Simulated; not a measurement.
**Ionising erbium step by step, Er to Er⁹⁺**

Wanted: the ionisation ladder of erbium and its errors against NIST. Each value is a difference of total energies (Δ-SCF).

Method: Dirac Kohn-Sham, PBE, spin-unpolarised, spherical densities, finite nucleus; open shells are shared between the two j in proportion to 2j + 1. Code: a radial shooting solver on a logarithmic mesh, Libxc functionals.

## (1) What is computed

* element: erbium (Z = 68)
* charges: 0 to 9
* first configuration: [Xe] 4f12 6s2
* last configuration: [Kr] 4d10 4f10 5s2 5p1

Outer shells as boxes (Hund's rule):

Er
```
[Xe] core
4f [↑↓][↑↓][↑↓][↑↓][↑↓][↑ ][↑ ]
6s [↑↓]
```

Er⁹⁺
```
[Kr] core
4d [↑↓][↑↓][↑↓][↑↓][↑↓]
4f [↑↓][↑↓][↑↓][↑ ][↑ ][↑ ][↑ ]
5s [↑↓]
5p [↑ ][  ][  ]
```

## (2) Er, [Xe] 4f12 6s2

The run's settings:

```text
Z 68
configuration [Xe] 4f12 6s2
relativity Dirac
functional pbe,pbe
spin unpolarised
j_filling average
nucleus finite rms 5.2516 fm
c 137.035999084
```

## (3) Er⁺, [Xe] 4f12 6s1

Input: that of step 2 with these lines changed.

```diff
@@ -1,3 +1,3 @@
 Z 68
-configuration [Xe] 4f12 6s2
+configuration [Xe] 4f12 6s1 5d0 6p0
 relativity Dirac
```

## (4) Er²⁺, [Xe] 4f12

Input: that of step 3 with these lines changed.

```diff
@@ -1,3 +1,3 @@
 Z 68
-configuration [Xe] 4f12 6s1 5d0 6p0
+configuration [Xe] 4f12 6s0 5d0
 relativity Dirac
```

## (5) Er³⁺, [Xe] 4f11

Input: that of step 4 with these lines changed.

```diff
@@ -1,3 +1,3 @@
 Z 68
-configuration [Xe] 4f12 6s0 5d0
+configuration [Xe] 4f11
 relativity Dirac
```

## (6) Er⁴⁺, [Xe] 4f10

Input: that of step 5 with these lines changed.

```diff
@@ -1,3 +1,3 @@
 Z 68
-configuration [Xe] 4f11
+configuration [Xe] 4f10 6s0 5d0
 relativity Dirac
```

## (7) Er⁵⁺, [Kr] 4d10 4f10 5s2 5p5

Input: that of step 6 with these lines changed.

```diff
@@ -1,3 +1,3 @@
 Z 68
-configuration [Xe] 4f10 6s0 5d0
+configuration [Kr] 4d10 4f10 5s2 5p5 6s0 5d0
 relativity Dirac
```

## (8) Er⁶⁺, [Kr] 4d10 4f10 5s2 5p4

Input: that of step 7 with these lines changed.

```diff
@@ -1,3 +1,3 @@
 Z 68
-configuration [Kr] 4d10 4f10 5s2 5p5 6s0 5d0
+configuration [Kr] 4d10 4f10 5s2 5p4
 relativity Dirac
```

## (9) Er⁷⁺, [Kr] 4d10 4f10 5s2 5p3

Input: that of step 8 with these lines changed.

```diff
@@ -1,3 +1,3 @@
 Z 68
-configuration [Kr] 4d10 4f10 5s2 5p4
+configuration [Kr] 4d10 4f10 5s2 5p3 6s0 5d0
 relativity Dirac
```

## (10) Er⁸⁺, [Kr] 4d10 4f10 5s2 5p2

Input: that of step 9 with these lines changed.

```diff
@@ -1,3 +1,3 @@
 Z 68
-configuration [Kr] 4d10 4f10 5s2 5p3 6s0 5d0
+configuration [Kr] 4d10 4f10 5s2 5p2
 relativity Dirac
```

## (11) Er⁹⁺, [Kr] 4d10 4f10 5s2 5p1

Input: that of step 10 with these lines changed.

```diff
@@ -1,3 +1,3 @@
 Z 68
-configuration [Kr] 4d10 4f10 5s2 5p2
+configuration [Kr] 4d10 4f10 5s2 5p1
 relativity Dirac
```

**Question.** What will these runs give? Wanted: for each run, species; configuration; Δ-SCF; −ε(HOMO); NIST; error.

As calculated:

```
species           configuration  Δ-SCF (eV)  −ε(HOMO) (eV)          NIST (eV)  error (%)
     Er           [Xe] 4f12 6s2       6.385          2.664       6.108 (exp.)       +4.5
    Er⁺           [Xe] 4f12 6s1      11.954          9.056  11.92 (semi-emp.)       +0.3
   Er²⁺               [Xe] 4f12      26.127         16.939  22.70 (semi-emp.)      +15.1
   Er³⁺               [Xe] 4f11      45.538         34.879  42.42 (semi-emp.)       +7.3
   Er⁴⁺               [Xe] 4f10      79.416         55.583   65.1 (semi-emp.)      +22.0
   Er⁵⁺  [Kr] 4d10 4f10 5s2 5p5      95.174         72.744        96 (theory)       -0.9
   Er⁶⁺  [Kr] 4d10 4f10 5s2 5p4      111.44         90.664       114 (theory)       -2.2
   Er⁷⁺  [Kr] 4d10 4f10 5s2 5p3      128.17         109.29       131 (theory)       -2.2
   Er⁸⁺  [Kr] 4d10 4f10 5s2 5p2      145.31         128.57       158 (theory)       -8.0
```

**Reading.** Reference values: NIST Atomic Spectra Database (exp. measured, semi-emp. semi-empirical, theory a theoretical value adopted there). The steepest step, after dividing by the final charge, comes at Er²⁺ in [Xe] 4f12, where the value goes from 11.954 to 26.127 eV. There the highest level belongs to another shell. Against the measured or semi-empirical entries the Δ-SCF values err by +9.9 % on average (signed), at worst +22.0 % (Er⁴⁺). Minus the highest eigenvalue gives 42 to 88 % of the Δ-SCF value along the ladder. Spin polarisation and multiplet splitting are left out, so open shells lie too high by an amount that depends on their filling. Sharing an open shell by 2j + 1 raises it above the true ground level by a part of the spin-orbit splitting, which enters the differences from NIST.

**Sources of the measured values.**

From NIST Atomic Spectra Database: ionisation energy of Er 6.1077 ± 0.001 eV.

Cost: 10 timed runs behind this took 0.18 to 4.8 s of wall time each (median 0.21 s), on one thread (processor not recorded).
